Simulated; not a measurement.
# Cs2HfF6: normal modes

This session takes Cs2HfF6 and sets out to relax the cell and get the zone-centre phonons.

Method: DFT PBEsol, scalar-relativistic, plane waves, PAW.

## Step 1: Starting point

Symmetry: P-3m1, No. 164, trigonal system. The conventional cell has a = 6.390 Å, b = 6.390 Å, c = 5.000 Å, α = 90.00°, β = 90.00°, γ = 120.00°. Around Cs (site symmetry 3m) lie 12 F at 3.13 to 3.24 Å. Around Hf (site symmetry -3m) lie 6 F at 2.03 Å. F (site symmetry m) is surrounded by 1 Hf at 2.03 Å.

As a file:

```cif
data_structure
_symmetry_space_group_name_H-M 'P 1'
_symmetry_Int_Tables_number 1
_cell_length_a 6.3900
_cell_length_b 6.3900
_cell_length_c 5.0000
_cell_angle_alpha 90.000
_cell_angle_beta 90.000
_cell_angle_gamma 120.000
_cell_volume 176.81
loop_
_atom_site_label
_atom_site_type_symbol
_atom_site_fract_x
_atom_site_fract_y
_atom_site_fract_z
_atom_site_occupancy
Cs1 Cs 0.33333 0.66667 0.69200 1
Cs2 Cs 0.66667 0.33333 0.30800 1
Hf1 Hf 0.00000 0.00000 0.00000 1
F1 F 0.16000 0.84000 0.19800 1
F2 F 0.16000 0.32000 0.19800 1
F3 F 0.68000 0.84000 0.19800 1
F4 F 0.84000 0.16000 0.80200 1
F5 F 0.32000 0.16000 0.80200 1
F6 F 0.84000 0.68000 0.80200 1
```

The structure comes from the Crystallography Open Database.

## Step 2: A first look at the start

input.yaml

```yaml
crystal:
  lattice:
    - [6.389998991, 0.0, 0.0]
    - [-3.1949994955, 5.5339014564, 0.0]
    - [0.0, 0.0, 5.0]
  atoms:
    - { symbol: Cs, position: [0.3333333333, 0.6666666667, 0.692] }
    - { symbol: Cs, position: [0.6666666667, 0.3333333333, 0.308] }
    - { symbol: Hf, position: [0.0, 0.0, 0.0] }
    - { symbol: F, position: [0.16, 0.84, 0.198] }
    - { symbol: F, position: [0.16, 0.32, 0.198] }
    - { symbol: F, position: [0.68, 0.84, 0.198] }
    - { symbol: F, position: [0.84, 0.16, 0.802] }
    - { symbol: F, position: [0.32, 0.16, 0.802] }
    - { symbol: F, position: [0.84, 0.68, 0.802] }
basis:
  ecutwfc: 420
kpoints:
  mp_grid: { grid: [3, 3, 4] }
hamiltonian:
  xc: pbesol
scf:
  occupations: { method: gaussian, width: 0.1 }
output:
  forces: true
  stress: true
  eigenvalues: true
```

Run with:

```
$ dft run input.yaml --threads 2 --pin off --max-ram 5120MiB --backend cpu --events-out ev --progress --plain --runs-dir out
```

The log of the run, cut to the lines that bear on the results:

```text
[...]
SCF converged after 7 iterations
Free energy (F): -31586.226251 eV
[...]
E sigma→0 (E₀):  -31586.226251 eV
Fermi energy:    5.640956 eV
[...]
--- Forces (eV/Å), atoms counted from 1 ---
  atom   1  Cs     0.00000000     0.00000000     0.04836147
  atom   2  Cs     0.00000000    -0.00000000    -0.04836147
  atom   3  Hf     0.00000000    -0.00000000     0.00000000
  atom   4  F     -0.52610869     0.30374899     0.29713044
  atom   5  F      0.00000000    -0.60749799     0.29713044
  atom   6  F      0.52610869     0.30374899     0.29713044
  atom   7  F      0.52610869    -0.30374899    -0.29713044
  atom   8  F     -0.52610869    -0.30374899    -0.29713044
[...]
--- Stress (GPa, compression-positive) ---
       -2.607345       0.000000       0.000000
        0.000000      -2.607345      -0.000000
        0.000000      -0.000000       0.608206
  P = ⅓ Tr σ = -1.5355 GPa (-15.355 kbar)
--- Band table (eV; the first three rows and the last of 10) ---
[...]
```

Wall time 3.5 s (2 threads of Arm Neoverse V1, shared host); peak memory 0.5 GiB.

The probe gives pressure -1.5 GPa, largest force 0.68 eV/Å, gap on this mesh 6.56 eV. With stress or forces this large, a rough relaxation on a coarse mesh goes ahead of the careful one.

## Step 3: A loose first relaxation

Edit input.yaml of step 2 so:

```diff
@@ -18,3 +18,3 @@
 kpoints:
-  mp_grid: { grid: [3, 3, 4] }
+  mp_grid: { grid: [6, 6, 4] }
 hamiltonian:
@@ -27 +27,6 @@
   eigenvalues: true
+relax:
+  adjacent_minimum: "off"
+  f_tol: 0.05
+  max_steps: 80
+  cell: { stress_tol: 0.5 }
```

Run with:

```
$ dft run input.yaml --threads 2 --pin off --max-ram 5120MiB --backend cpu --events-out ev --progress --plain --runs-dir out
```

The log of the run:

```text
Warning: RAYON_NUM_THREADS=2 ignored (pool sized by the plan → 2); use --threads N
Engine: dft, aarch64-unknown-linux-gnu
Pseudopotentials: kind: paw
Pseudopotential: Cs, paw, valence charge 9, recommended cutoff 420 eV (normal), Cs.paw
Pseudopotential: Hf, paw, valence charge 26, recommended cutoff 420 eV (normal), Hf.paw
Pseudopotential: F, paw, valence charge 7, recommended cutoff 420 eV (normal), F.paw
Functional definition: PBEsol
  exchange = pbesol_x
  correlation = pbesol_c
Crystal: 9 atoms, lattice volume = 176.808 Å³
Basis set: ecut = 420 eV, 3485 PW (Γ), exchange–correlation on 90×90×72 points (8 copies of the dense FFT grid, shifted against one another)
Bands: 52, of which v1, the nominal top of the filled ones, is band 43 counted from 1 (42 counted from 0)
Symmetry: 12 space group operations
Space group: P-3m1 (ITA 164), of the structure as read, at distance tolerance 5.6e-5 Å
k-points: 24 of 144
Non-local potential: Cs, projectors of the file, l = 0: 3, l = 1: 2, l = 2: 2, l = 3: 2
Non-local potential: Hf, projectors of the file, l = 0: 3, l = 1: 2, l = 2: 2, l = 3: 3
Non-local potential: F, projectors of the file, l = 0: 2, l = 1: 2, l = 2: 1
PAW form: soft (Blöchl's): semilocal exchange-correlation on the pseudo side does not see the compensation charge
PAW frozen core: Cs, regenerated for the run's functional, and the local potential with it (the file was generated under x = pbe(κ = 0.804, μ = 0.2195149727645171), c = pbe(β = 0.06672455060314922))
PAW frozen core: Hf, regenerated for the run's functional, and the local potential with it (the file was generated under x = pbe(κ = 0.804, μ = 0.2195149727645171), c = pbe(β = 0.06672455060314922))
PAW frozen core: F, regenerated for the run's functional, and the local potential with it (the file was generated under x = pbe(κ = 0.804, μ = 0.2195149727645171), c = pbe(β = 0.06672455060314922))
PAW one-centre angular grid: Cs, 194 points (default); XC on 64 Gauss nodes
PAW one-centre angular grid: Hf, 590 points (default); XC on 64 Gauss nodes
PAW one-centre angular grid: F, 110 points (default); XC on 64 Gauss nodes
Initial density: superposition of atomic densities (neutral atoms: chi_scale 0, normalization atom), corrected by the library's trained network
Initial wavefunctions: pseudopotential atomic-orbital guess
Functional: x = pbesol(κ = 0.804, μ = 0.12345679012345678), c = pbesol(β = 0.046)
SCF iter   1: F=—  HF=-31586.268367 eV  |F-HF|=—  |Δ(HF+E_count)|=         —  Δρ=1.17e-2  dr2=1.66e-1  ethr=1.77e-3  ⟨swp⟩=7.5  Hψ=4868  notcnv=0  defer=1
preconditioner: auto → Resta (q_TF=auto, 2.419 Å⁻¹)  ε∞=3.6  [insulator: Δε(μ)=6.361 eV  Ē_g=15.269 eV  σ=0.100 eV  W_gap=1.00  n_scr=44 (ndim 8)  ℏωp=24.7 eV  f_vac=0.130  D(μ)=0.00/eV (n_scr^D=0)  ε∞_Penn≈3.6]
SCF iter   2: F=—  HF=-31586.227349 eV  |F-HF|=—  |Δ(HF+E_count)|=   4.10e-2  Δρ=2.74e-3  dr2=5.61e-3  ethr=1.94e-4  ⟨swp⟩=2.2  Hψ=2490  notcnv=0  defer=74
SCF iter   3: F=—  HF=-31586.226193 eV  |F-HF|=—  |Δ(HF+E_count)|=   1.16e-3  Δρ=6.65e-4  dr2=5.15e-4  ethr=6.53e-6  ⟨swp⟩=2.0  Hψ=2099  notcnv=0  defer=74
SCF iter   4: F=—  HF=-31586.226507 eV  |F-HF|=—  |Δ(HF+E_count)|=   3.14e-4  Δρ=2.55e-4  dr2=8.76e-5  ethr=5.99e-7  ⟨swp⟩=2.0  Hψ=1835  notcnv=0  defer=74
SCF iter   5: F=—  HF=-31586.226399 eV  |F-HF|=—  |Δ(HF+E_count)|=   1.08e-4  Δρ=5.65e-5  dr2=4.97e-6  ethr=1.02e-7  ⟨swp⟩=2.8  Hψ=2159  notcnv=0  defer=74
SCF iter   6: F=—  HF=-31586.226407 eV  |F-HF|=—  |Δ(HF+E_count)|=   7.89e-6  Δρ=1.78e-5  dr2=3.88e-7  ethr=5.78e-9  ⟨swp⟩=2.0  Hψ=2140  notcnv=0  defer=74
SCF iter   7: F=-31586.226408 eV  HF=-31586.226408 eV  |F-HF|=1.66e-8  |Δ(HF+E_count)|=   2.74e-7  Δρ=2.64e-6  dr2=1.47e-8  ethr=1.16e-10  ⟨swp⟩=10.4  Hψ=5585  notcnv=0
SCF 1 converged in 7 iterations: F = -31586.226408 eV  dr2 = 1.47e-8
relax step   1: F+E_penalty+E_count = -31586.22640765 eV  Δ(F+E_penalty+E_count) = +0.000e0 eV  max|allowed force component| = 6.075e-1 eV/Å  Δτ_max = 0.0000 Å  P = -1.535 GPa  Ω = 176.808 Å³  (7 SCF iters, dr2 threshold 1.00e-7 eV, accepted)
Crystal: 9 atoms, lattice volume = 174.763 Å³
Basis set: ecut = 420 eV, 3425 PW (Γ), exchange–correlation on 90×90×72 points (8 copies of the dense FFT grid, shifted against one another)
Initial density: handed on by an earlier stage of this run
Initial wavefunctions: those handed on with the density
iter 1 solved again at ethr=1.21e-3 eV; its pass at ethr=3.10e-3 eV (dr2=1.04e0 eV) is discarded
SCF iter   1: F=—  HF=-31586.892981 eV  |F-HF|=—  |Δ(HF+E_count)|=         —  Δρ=2.99e-2  dr2=1.06e0  ethr=1.21e-3  ⟨swp⟩=1.0  Hψ=6367  notcnv=0
preconditioner: auto → Resta (q_TF=auto, 2.424 Å⁻¹)  ε∞=3.6  [insulator: Δε(μ)=7.177 eV  Ē_g=15.320 eV  σ=0.100 eV  W_gap=1.00  n_scr=44 (ndim 8)  ℏωp=24.8 eV  f_vac=0.106  D(μ)=0.00/eV (n_scr^D=0)  ε∞_Penn≈3.6]
SCF iter   2: F=—  HF=-31586.557263 eV  |F-HF|=—  |Δ(HF+E_count)|=   3.36e-1  Δρ=1.24e-2  dr2=1.98e-1  ethr=1.21e-3  ⟨swp⟩=2.4  Hψ=1907  notcnv=0
SCF iter   3: F=—  HF=-31586.492647 eV  |F-HF|=—  |Δ(HF+E_count)|=   6.46e-2  Δρ=5.19e-3  dr2=3.22e-2  ethr=2.30e-4  ⟨swp⟩=2.0  Hψ=2015  notcnv=0  defer=88
SCF iter   4: F=—  HF=-31586.483773 eV  |F-HF|=—  |Δ(HF+E_count)|=   8.87e-3  Δρ=1.37e-3  dr2=2.13e-3  ethr=3.74e-5  ⟨swp⟩=2.2  Hψ=1985  notcnv=0  defer=88
SCF iter   5: F=—  HF=-31586.483734 eV  |F-HF|=—  |Δ(HF+E_count)|=   3.91e-5  Δρ=4.74e-4  dr2=4.77e-4  ethr=2.48e-6  ⟨swp⟩=2.0  Hψ=1616  notcnv=0  defer=88
SCF iter   6: F=—  HF=-31586.483573 eV  |F-HF|=—  |Δ(HF+E_count)|=   1.60e-4  Δρ=2.03e-4  dr2=5.53e-5  ethr=5.54e-7  ⟨swp⟩=2.2  Hψ=1977  notcnv=0  defer=88
SCF iter   7: F=—  HF=-31586.483642 eV  |F-HF|=—  |Δ(HF+E_count)|=   6.91e-5  Δρ=2.40e-5  dr2=9.50e-7  ethr=6.43e-8  ⟨swp⟩=2.0  Hψ=1885  notcnv=0  defer=88
SCF iter   8: F=-31586.483644 eV  HF=-31586.483643 eV  |F-HF|=2.93e-7  |Δ(HF+E_count)|=   9.91e-7  Δρ=9.65e-6  dr2=1.69e-7  ethr=1.05e-9  ⟨swp⟩=11.2  Hψ=6117  notcnv=0
SCF 2 converged in 8 iterations: F = -31586.483644 eV  dr2 = 1.69e-7
relax step   2: F+E_penalty+E_count = -31586.48364362 eV  Δ(F+E_penalty+E_count) = -2.572e-1 eV  max|allowed force component| = 2.370e-1 eV/Å  Δτ_max = 0.1949 Å  P = -0.651 GPa  Ω = 174.763 Å³  energy of the carried Pulay correction = +5.727e-3 eV  (8 SCF iters, dr2 threshold 9.00e-7 eV, accepted)
Crystal: 9 atoms, lattice volume = 174.136 Å³
iter 1 solved again at ethr=1.28e-4 eV; its pass at ethr=3.10e-3 eV (dr2=1.10e-1 eV) is discarded
SCF iter   1: F=—  HF=-31586.563844 eV  |F-HF|=—  |Δ(HF+E_count)|=         —  Δρ=7.67e-3  dr2=1.12e-1  ethr=1.28e-4  ⟨swp⟩=1.0  Hψ=5152  notcnv=0
preconditioner: auto → Resta (q_TF=auto, 2.426 Å⁻¹)  ε∞=3.6  [insulator: Δε(μ)=7.351 eV  Ē_g=15.462 eV  σ=0.100 eV  W_gap=1.00  n_scr=44 (ndim 8)  ℏωp=24.9 eV  f_vac=0.111  D(μ)=0.00/eV (n_scr^D=0)  ε∞_Penn≈3.6]
SCF iter   2: F=—  HF=-31586.528247 eV  |F-HF|=—  |Δ(HF+E_count)|=   3.56e-2  Δρ=3.47e-3  dr2=2.78e-2  ethr=1.28e-4  ⟨swp⟩=2.8  Hψ=1786  notcnv=0
SCF iter   3: F=—  HF=-31586.517455 eV  |F-HF|=—  |Δ(HF+E_count)|=   1.08e-2  Δρ=5.38e-4  dr2=6.31e-4  ethr=3.24e-5  ⟨swp⟩=2.0  Hψ=1872  notcnv=0
SCF iter   4: F=—  HF=-31586.517502 eV  |F-HF|=—  |Δ(HF+E_count)|=   4.68e-5  Δρ=4.86e-4  dr2=3.36e-4  ethr=7.34e-7  ⟨swp⟩=2.0  Hψ=2280  notcnv=0
SCF iter   5: F=—  HF=-31586.517305 eV  |F-HF|=—  |Δ(HF+E_count)|=   1.97e-4  Δρ=8.70e-5  dr2=1.29e-5  ethr=3.90e-7  ⟨swp⟩=2.0  Hψ=2280  notcnv=0
SCF iter   6: F=-31586.517321 eV  HF=-31586.517320 eV  |F-HF|=1.04e-6  |Δ(HF+E_count)|=   1.47e-5  Δρ=1.85e-5  dr2=5.69e-7  ethr=1.05e-9  ⟨swp⟩=6.6  Hψ=6413  notcnv=0
SCF 3 converged in 6 iterations: F = -31586.517321 eV  dr2 = 5.69e-7
relax step   3: F+E_penalty+E_count = -31586.51732095 eV  Δ(F+E_penalty+E_count) = -3.368e-2 eV  max|allowed force component| = 1.786e-2 eV/Å  Δτ_max = 0.0810 Å  P = +0.003 GPa  Ω = 174.136 Å³  energy of the carried Pulay correction = +7.495e-3 eV  (6 SCF iters, dr2 threshold 9.00e-7 eV, accepted)
Initial wavefunctions: pseudopotential atomic-orbital guess (no wavefunctions were taken with the density)
iter 1 solved again at ethr=2.23e-7 eV; its pass at ethr=3.10e-3 eV (dr2=1.91e-4 eV) is discarded
SCF iter   1: F=—  HF=-31586.510578 eV  |F-HF|=—  |Δ(HF+E_count)|=         —  Δρ=1.41e-4  dr2=5.89e-6  ethr=2.23e-7  ⟨swp⟩=3.0  Hψ=8373  notcnv=0
preconditioner: auto → Resta (q_TF=auto, 2.426 Å⁻¹)  ε∞=3.6  [insulator: Δε(μ)=7.366 eV  Ē_g=15.463 eV  σ=0.100 eV  W_gap=1.00  n_scr=44 (ndim 8)  ℏωp=24.9 eV  f_vac=0.111  D(μ)=0.00/eV (n_scr^D=0)  ε∞_Penn≈3.6]
SCF iter   2: F=—  HF=-31586.510442 eV  |F-HF|=—  |Δ(HF+E_count)|=   1.36e-4  Δρ=5.92e-5  dr2=1.71e-6  ethr=6.84e-9  ⟨swp⟩=2.0  Hψ=2184  notcnv=0
SCF iter   3: F=—  HF=-31586.510443 eV  |F-HF|=—  |Δ(HF+E_count)|=   1.00e-6  Δρ=2.90e-5  dr2=2.82e-7  ethr=1.98e-9  ⟨swp⟩=3.0  Hψ=2234  notcnv=0
SCF iter   4: F=—  HF=-31586.510443 eV  |F-HF|=—  |Δ(HF+E_count)|=   4.86e-7  Δρ=2.65e-6  dr2=2.03e-8  ethr=3.28e-10  ⟨swp⟩=2.0  Hψ=1992  notcnv=0
SCF iter   5: F=—  HF=-31586.510443 eV  |F-HF|=—  |Δ(HF+E_count)|=   1.33e-8  Δρ=1.71e-6  dr2=1.03e-8  ethr=1.05e-11  ⟨swp⟩=6.4  Hψ=4947  notcnv=0
SCF iter   6: F=-31586.510443 eV  HF=-31586.510443 eV  |F-HF|=1.82e-9  |Δ(HF+E_count)|=   1.49e-8  Δρ=6.22e-7  dr2=1.45e-9  ethr=1.05e-11  ⟨swp⟩=4.0  Hψ=3913  notcnv=0
SCF 4 converged in 6 iterations: F = -31586.510443 eV  dr2 = 1.45e-9
relax step   4: F+E_penalty+E_count = -31586.51044348 eV  Δ(F+E_penalty+E_count) = +6.877e-3 eV  max|allowed force component| = 1.829e-2 eV/Å  Δτ_max = 0.0000 Å  P = -0.087 GPa  Ω = 174.136 Å³  stress off target by 1.59e-1 GPa  SCF on the basis re-selected at this cell (its energy is not comparable with the rows above)  (6 SCF iters)
basis re-selected at this cell: Δ(F+E_penalty+E_count) = +6.877e-3 eV, ΔP = -0.090 GPa vs the last step (what re-selecting the basis moved, of the pressure what is left beyond the Pulay correction that the steps carried, after the strain that the cell walked since its last selection, with what the two solves' SCF thresholds leave and, on support functions, any second-order correction that the steps lacked; it is no measure of the basis error at this ecutwfc). This SCF's stress stands 1.59e-1 GPa from its target on what of the cell is left free (relax.cell.stress_tol is 5.00e-1 GPa) and its largest allowed force component is 1.83e-2 eV/Å (relax.f_tol is 5.00e-2 eV/Å): within both
SCF converged after 6 iterations
Free energy (F): -31586.510443 eV
Harris-Foulkes:  -31586.510443 eV  (|F-HF|=1.82e-9)
Internal energy: -31586.510443 eV  (E = F + TS)
E sigma→0 (E₀):  -31586.510443 eV
Fermi energy:    6.137568 eV
--- Per-component energies (eV) ---
  E_band       = -561.789285
  E_kinetic    = 1940.409483
  E_local      = -13749.983410  (includes V_loc(G=0)·N_el)
  E_nonlocal   = -731.970915
  E_hartree    = 6061.260074
  E_xc         = -1115.126505
  E_vxc        = -1126.858752  (∫ρ·V_xc dr)
  E_paw        = -17935.213051  (= ΣΔE_a)
  E_vpaw       = 984.083710  (= ΣTr[D̂ρ^β])
  E_aug_tail   = 0.012207  (compensation charges beyond the density's cutoff)
  E_ewald      = -6057.692393
  E_core_change = 1.794068  (= ΣΔE_core)
  E_smearing   = -0.000000  (= −TS)
  E_closure    = 0.000000  (closes the sum)
  Σ components = -31586.510443   (vs F -31586.510443, Δ=0.00e0)
--- Forces (eV/Å), atoms counted from 1 ---
  atom   1  Cs     0.00000000    -0.00000000     0.01187537
  atom   2  Cs     0.00000000     0.00000000    -0.01187537
  atom   3  Hf     0.00000000     0.00000000     0.00000000
  atom   4  F     -0.01583766     0.00914387    -0.00608900
  atom   5  F     -0.00000000    -0.01828775    -0.00608900
  atom   6  F      0.01583766     0.00914387    -0.00608900
  atom   7  F      0.01583766    -0.00914387     0.00608900
  atom   8  F     -0.01583766    -0.00914387     0.00608900
  atom   9  F      0.00000000     0.01828775     0.00608900
  max |Σ_I F_I| component: 6.94e-18 eV/Å
--- Stress (GPa, compression-positive) ---
       -0.158855       0.000000       0.000000
       -0.000000      -0.158855       0.000000
        0.000000       0.000000       0.058156
  P = ⅓ Tr σ = -0.0865 GPa (-0.865 kbar)
--- Band table (eV; the first three rows and the last of 24) ---
  k-point 0: bands = ["-55.9536", "-25.0037", "-25.0037", "-24.9690", "-17.1807", "-16.8995", "-16.8995", "-16.3362", "-16.3362", "-16.3273", "-14.3975", "-14.3569", "-5.7499", "-5.7494", "-5.7494", "-5.7469", "-5.7469", "-5.7358", "-5.7352", "-1.9001", "-1.9001", "-1.6438", "-1.2164", "-1.2164", "-1.0998", "0.2805", "0.3359", "0.3359", "0.8208", "1.2097", "1.2097", "1.4388", "1.4555", "1.4555", "1.8217", "1.8932", "1.8932", "2.2838", "2.2838", "2.3990", "2.4259", "2.4259", "2.4459", "9.8197", "10.1821", "10.1821", "10.3678", "11.9130", "12.7269", "12.7269", "12.7830", "12.7830"]
  k-point 1: bands = ["-55.9536", "-25.0033", "-25.0033", "-24.9708", "-17.1348", "-16.9140", "-16.9140", "-16.3687", "-16.3210", "-16.3210", "-14.4042", "-14.3572", "-5.7514", "-5.7493", "-5.7493", "-5.7457", "-5.7457", "-5.7363", "-5.7352", "-1.8387", "-1.8387", "-1.5518", "-1.3813", "-1.3813", "-1.3197", "0.3256", "0.3256", "0.4158", "0.8174", "1.1248", "1.1248", "1.6251", "1.6404", "1.6404", "1.8691", "2.0216", "2.0216", "2.1359", "2.2274", "2.2274", "2.3466", "2.4374", "2.4374", "10.2629", "10.2629", "10.2639", "10.7370", "11.8496", "11.8496", "12.2805", "12.3373", "12.3373"]
  k-point 2: bands = ["-55.9536", "-25.0029", "-25.0029", "-24.9726", "-17.0827", "-16.9277", "-16.9277", "-16.4164", "-16.3064", "-16.3064", "-14.4095", "-14.3586", "-5.7529", "-5.7491", "-5.7491", "-5.7446", "-5.7446", "-5.7366", "-5.7351", "-1.7113", "-1.7113", "-1.5948", "-1.5948", "-1.5020", "-1.4493", "0.2748", "0.2748", "0.3974", "1.1254", "1.1254", "1.1974", "1.3827", "1.7898", "1.7898", "1.9300", "1.9912", "2.1086", "2.1086", "2.2314", "2.2314", "2.2802", "2.4027", "2.4027", "10.3715", "10.3715", "10.4411", "11.6335", "11.6335", "11.7121", "11.7121", "11.9707", "12.1012"]
  k-point 23: bands = ["-55.9536", "-25.0031", "-25.0031", "-24.9724", "-17.0493", "-16.9436", "-16.9436", "-16.3662", "-16.3223", "-16.3223", "-14.4048", "-14.4048", "-5.7522", "-5.7502", "-5.7502", "-5.7455", "-5.7455", "-5.7375", "-5.7354", "-1.7211", "-1.7211", "-1.5622", "-1.2398", "-1.2398", "-1.1971", "0.3828", "0.3828", "0.4008", "0.7630", "0.7630", "1.1750", "1.4227", "1.4227", "1.4495", "1.8400", "2.0172", "2.0613", "2.0613", "2.1814", "2.1814", "2.2833", "2.3580", "2.3580", "10.3785", "10.3785", "10.5254", "12.1752", "12.1752", "12.2521", "12.3916", "12.9892", "13.2203"]
--- Relaxed structure (3 steps of the walk, 3 accepted, 1 SCFs on fresh bases) ---
  F+E_penalty+E_count = -31586.51044348 eV   max|allowed force component| = 1.829e-2 eV/Å   (the final SCF, on the basis selected at the relaxed cell)
  cell:  # Å, volume = 174.1362 Å³
    - [6.3560121580352185, 0.0, 0.0]
    - [-3.1780060790176092, 5.504467995621251, -6.329701752965516e-33]
    - [0.0, -5.7190228294238665e-33, 4.9772433029369845]
  atoms:
    - { symbol: Cs, position: [0.3333333333333333, 0.6666666666666667, 0.694806029109139] }
    - { symbol: Cs, position: [0.6666666666666667, 0.3333333333333333, 0.3051939708908609] }
    - { symbol: Hf, position: [-3.458015882963084e-19, -2.0898137171999394e-19, -1.541976423090495e-19] }
    - { symbol: F, position: [0.1521039135544327, 0.8478960864455672, 0.22200533085441201] }
    - { symbol: F, position: [0.15210391355443265, 0.3042078271088653, 0.22200533085441201] }
    - { symbol: F, position: [0.6957921728911347, 0.8478960864455672, 0.22200533085441201] }
    - { symbol: F, position: [0.847896086445567, 0.15210391355443265, 0.7779946691455879] }
    - { symbol: F, position: [0.3042078271088653, 0.15210391355443267, 0.7779946691455879] }
    - { symbol: F, position: [0.8478960864455671, 0.6957921728911347, 0.7779946691455879] }
```

Wall time 31 s (2 threads of Arm Neoverse V1, shared host); peak memory 0.58 GiB.

Relaxation path:

| step | energy from step 1 (eV/cell) | largest force component (eV/Å) | pressure (GPa) | volume (Å³) |
| --- | --- | --- | --- | --- |
| 1 | 0.0000 | 0.6075 | -1.54 | 176.81 |
| 2 | -0.2572 | 0.2370 | -0.65 | 174.76 |
| 3 | -0.2909 | 0.0179 | 0.00 | 174.14 |
| 4 | -0.2840 | 0.0183 | -0.09 | 174.14 |

Step 1 is the start. Step 4 repeats the geometry before it on a plane-wave basis chosen anew for that cell, so its energy need not be comparable with the rows above.

|  | before | after | change |
| --- | --- | --- | --- |
| a (Å) | 6.390 | 6.356 | -0.5 % |
| b (Å) | 6.390 | 6.356 | -0.5 % |
| c (Å) | 5.000 | 4.977 | -0.5 % |
| volume (Å³/atom) | 19.65 | 19.35 | -1.5 % |
| shortest distance (Å) | 2.029 | 2.006 | -1.1 % |
| space group (0.01 Å) | P-3m1 | P-3m1 | same |

The run keeps the 12 symmetry operations of the start, so it could not have lowered the symmetry.

(Part 1 of 2 ends here.)
